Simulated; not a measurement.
**CH7BOSi: inputs that go wrong**

Aim: try 3 inputs for CH7BOSi as typed, read how each ends, and find what has to change.

The runs use an electronic-structure code, Gaussian basis; the settings change from run to run.

## 1. The molecule

An earlier PBE0-D4 in a triple-zeta def2 set relaxation fixed the geometry.

SMILES `C[SiH2]BO`, 11 atoms, charge 0, spin multiplicity 1.

Atoms are counted from 1 here; the program's logs count them from 0.

Bond lengths: C1–Si2 1.877 Å, C1–H5 1.092 Å, C1–H6 1.092 Å, C1–H7 1.092 Å, Si2–B3 2.027 Å, Si2–H8 1.495 Å, Si2–H9 1.495 Å, B3–O4 1.354 Å, B3–H10 1.207 Å, O4–H11 0.962 Å. Angles: Si2–C1–H5 110.6°, Si2–C1–H6 110.5°, Si2–C1–H7 111.4°, H5–C1–H6 107.7°, H5–C1–H7 108.3°, H6–C1–H7 108.3°, C1–Si2–B3 113.8°, C1–Si2–H8 110.0°, C1–Si2–H9 110.0°, B3–Si2–H8 108.5°, B3–Si2–H9 108.4°, H8–Si2–H9 105.9°, Si2–B3–O4 118.7°, Si2–B3–H10 122.5°, O4–B3–H10 118.8°, B3–O4–H11 113.7°.

## 2. Try 1

File in.yaml:

```yaml
crystal:
  periodic: [false, false, false]
  atoms:
    - {symbol: C, position_ang: [-0.207938, 0.907386, -0.484931]}
    - {symbol: Si, position_ang: [0.366953, -0.122094, -0.517121]}
    - {symbol: B, position_ang: [0.076197, -0.798342, 0.611299]}
    - {symbol: O, position_ang: [-0.412873, -0.580449, 1.292016]}
    - {symbol: H, position_ang: [-0.830203, 0.986107, -0.390839]}
    - {symbol: H, position_ang: [0.010760, 1.447617, 0.135322]}
    - {symbol: H, position_ang: [-0.025716, 1.471861, -0.945315]}
    - {symbol: H, position_ang: [0.075732, -0.546824, -1.182676]}
    - {symbol: H, position_ang: [1.204642, -0.010210, -0.502270]}
    - {symbol: H, position_ang: [0.327656, -1.469035, 0.599470]}
    - {symbol: H, position_ang: [-0.501611, -1.006411, 1.545489]}
basis:
  gaussian: {orbitals: ANO-RCC-VTZP}
total_charge: 1
magnetization: {spin_polarized: true, initial_magnetization: 1}
hamiltonian: {xc: {name: wPBEh}}
```

Launch:

```bash
$ dft run in.yaml --threads 2 --pin off --events-out ev --progress --plain --max-ram 4352MiB
```

The program printed:

```text
Functional definition: wPBEh
  name "wPBEh"
  cite "Heyd, Scuseria & Ernzerhof, J. Chem. Phys. 118, 8207 (2003) doi:10.1063/1.1564060"
  cite "Krukau, Vydrov, Izmaylov & Scuseria, J. Chem. Phys. 125, 224106 (2006) doi:10.1063/1.2404663"
  cite "Heyd & Scuseria, J. Chem. Phys. 120, 7274 (2004) doi:10.1063/1.1668634"
  cite "Ernzerhof & Perdew, J. Chem. Phys. 109, 3313 (1998) doi:10.1063/1.476928"
  cite "Perdew, Burke & Ernzerhof, Phys. Rev. Lett. 77, 3865 (1996) doi:10.1103/PhysRevLett.77.3865"
  parent pbe
  parameter a = 0.25
  parameter omega = 0.11/bohr
  exchange = wpbe_x - a*pbe_x_sr(omega) + a*exact_x_sr(omega)
  correlation = pbe_c
1483 factors; their error is unknown
118 factors; integrals over basis functions are off by at most 3.9e-7 eV
mean field evaluation 1: about -11616.4713 eV, gradient 1.1e2 eV
mean field evaluation 2: about -11605.8116 eV, gradient 1.1e2 eV
mean field evaluation 4: about -11651.6473 eV, gradient 4.1e0 eV
mean field evaluation 8: about -11651.7082 eV, gradient 1.6e-1 eV
mean field evaluation 16: about -11651.7904 eV, gradient 2.1e-4 eV
mean field -11651.79043815 eV, -428.1954007349 hartree, gradient 2.3e-5 eV, S^2 0.752966; 0 other end points of the search recorded, 0 dependent functions left out
reference -11651.79055158 eV, -428.1954049031 hartree; 20, 19 occupied and 202, 203 virtual orbitals, 1483 factors
Total energy: -11651.79055158 eV, -428.1954049031 hartree
Relativity: scalar
```

Run time: 18 s. Hardware: 2 threads of Arm Neoverse V1, shared host; peak memory 0.86 GiB.

What is wrong: The run converged, but a converged run isn't a right one. The geometry is squeezed well below its size. The shortest distance is 0.50 Å (O4–H11), against 0.96 Å in the relaxed molecule. It also asks for charge 1 and multiplicity 2, another species or state than the molecule above. Its energy is no property of the relaxed molecule. To mend it, use the relaxed coordinates, and set charge and spin to those of the species named.

## 3. Try 2

File in.yaml:

```yaml
crystal:
  periodic: [false, false, false]
  atoms:
    - {symbol: C, position_ang: [-0.054800, 1.724704, -0.694064]}
    - {symbol: Si, position_ang: [0.359380, 0.006059, -0.824670]}
    - {symbol: B, position_ang: [-0.037445, -1.332216, 0.709207]}
    - {symbol: O, position_ang: [-0.560738, -0.686538, 1.581014]}
    - {symbol: H, position_ang: [-1.472094, 1.707243, -0.481813]}
    - {symbol: H, position_ang: [0.108343, 1.892857, 0.079161]}
    - {symbol: H, position_ang: [0.010948, 2.120995, -1.448753]}
    - {symbol: H, position_ang: [0.227602, -1.146198, -1.859382]}
    - {symbol: H, position_ang: [1.800360, -0.106685, -0.828862]}
    - {symbol: H, position_ang: [0.826876, -2.409131, 1.200808]}
    - {symbol: H, position_ang: [-0.803032, -1.184546, 2.706021]}
basis:
  gaussian: {orbitals: STO-3G}
hamiltonian: {xc: {name: PBE-QIDH}}
relax: {f_tol: 0.001, max_steps: 1}
```

Launched as before.

The program printed:

```text
Functional definition: PBE-QIDH
  name "PBE-QIDH"
  cite "Brémond, Sancho-García, Pérez-Jiménez & Adamo, J. Chem. Phys. 141, 031101 (2014) doi:10.1063/1.4890314"
  cite "Perdew, Burke & Ernzerhof, Phys. Rev. Lett. 77, 3865 (1996) doi:10.1103/PhysRevLett.77.3865"
  parameter a = 3^(-1/3)
  parameter c = 1/3
  exchange = (1 - a)*pbe_x + a*exact_x
  correlation = (1 - c)*pbe_c + c*(mp2_os + mp2_ss)
440 factors; integrals over basis functions are off by at most 1.7e-5 eV
mean field evaluation 1: about -11583.4015 eV, gradient 1.8e1 eV
mean field evaluation 2: about -11583.4315 eV, gradient 1.8e1 eV
mean field evaluation 4: about -11584.8010 eV, gradient 1.9e0 eV
mean field evaluation 8: about -11584.8146 eV, gradient 2.6e-2 eV
mean field evaluation 16: about -11584.8146 eV, gradient 1.9e-6 eV
mean field -11584.81464813 eV, -425.7340858495 hartree, gradient 1.9e-6 eV, S^2 0.000000; 0 other end points of the search recorded, 0 dependent functions left out
8 core orbitals not correlated: weight in the atoms' cores, before any rotation towards them, 0.999 or more for the frozen orbitals, at most 0.000 for the correlated occupied ones
reference -11584.81465542 eV, -425.7340861173 hartree; 12, 12 occupied and 11, 11 virtual orbitals, 440 factors
second order -6.51911189 eV of doubles, -0.00000000 eV of singles
the calculation of the forces begins
relax step   1: F+E_penalty+E_count = -11586.98768543 eV  Δ(F+E_penalty+E_count) = +0.000e0 eV  max|allowed force component| = 2.503e1 eV/Å  Δτ_max = 0.0000 Å  (38 SCF iters, accepted)
Error: geometry relaxation did not converge after 1 steps: max|allowed force component| = 2.50e1 eV/Å (threshold 1.0e-3). Raise `relax.max_steps` over both its present limit and 1, loosen `relax.f_tol`, or start from a geometry closer to equilibrium. Where this run's directory can be resumed (`checkpoint.write`), a resume goes on for up to `relax.max_steps` more
```

Wall time 2.1 s (2 threads of Arm Neoverse V1, shared host).

Diagnosis: It stopped unconverged. The relaxation is allowed too few steps for its threshold. The start was also shaken off the relaxed geometry, so there is far to go. Its coordinates are also moved off the relaxed structure. Fix: raise relax.max_steps.

## 4. Try 3

File in.yaml:

```yaml
crystal:
  periodic: [false, false, false]
  atoms:
    - {symbol: C, position_ang: [-0.297054, 1.512310, -0.692759]}
    - {symbol: Si, position_ang: [0.524219, -0.174420, -0.738744]}
    - {symbol: B, position_ang: [0.108853, -1.330571, 0.873285]}
    - {symbol: O, position_ang: [-0.688122, -0.829213, 1.845738]}
    - {symbol: H, position_ang: [-1.383671, 1.408724, -0.651398]}
    - {symbol: H, position_ang: [0.017933, 2.068025, 0.193317]}
    - {symbol: H, position_ang: [-0.042860, 2.102659, -1.575524]}
    - {symbol: H, position_ang: [0.108189, -0.911373, -1.971127]}
    - {symbol: H, position_ang: [2.007736, -0.017017, -0.837117]}
    - {symbol: H, position_ang: [0.546094, -2.448392, 0.999116]}
    - {symbol: H, position_ang: [-0.836018, -1.437730, 2.575814]}
basis:
  gaussian: {orbitals: STO-3G}
total_charge: 1
magnetization: {spin_polarized: true, initial_magnetization: 1}
hamiltonian: {xc: {name: wB97}}
accuracy: high
scf: {lower_state_search: off}
charge: 1
```

Launched as before.

The program printed:

```text
Error: YAML parse error: error: line 22 column 1: unknown field `charge`, expected one of crystal, accuracy, basis, kpoints, hamiltonian, magnetization, projection, total_charge, correlation, batch, efield, external_charges, scf, relax, neb, saddle, md, ramp, phonons, dielectric, real_time, elastic, magnetic_configurations, gw, evaluate, workflow, output, checkpoint, execution
  --> <input>:22:1
   |
20 | accuracy: high
21 | scf: {lower_state_search: off}
22 | charge: 1
   | ^ unknown field `charge`, expected one of crystal, accuracy, basis, kpoints, hamiltonian, magnetization, projection, total_charge, correlation, batch, efield, external_charges, scf, relax, neb, saddle, md, ramp, phonons, dielectric, real_time, elastic, magnetic_configurations, gw, evaluate, workflow, output, checkpoint, execution
```

It took 0.05 s on 2 threads of Arm Neoverse V1, shared host.

Diagnosis: The program refused the input. The input holds a key that doesn't belong there. It also asks for charge 1 and multiplicity 2, another species or state than the molecule above. 

## 5. How the tries ended

| try | level | ended | cause | time |
| --- | --- | --- | --- | --- |
| 1 | wPBEh/ANO-RCC-VTZP | converged | the geometry is squeezed well below its size | 18 s |
| 2 | PBE-QIDH/STO-3G | not converged | the relaxation is allowed too few steps for its threshold | 2.1 s |
| 3 | wB97/STO-3G | refused | the input holds a key that doesn't belong there | 0.05 s |

**Reading.** 1 converged, 1 not converged, 1 refused. A refusal costs next to no computing time. The dangerous case is the input that converges on a wrong geometry, charge, spin, basis or grid: often only a look at the input shows it.
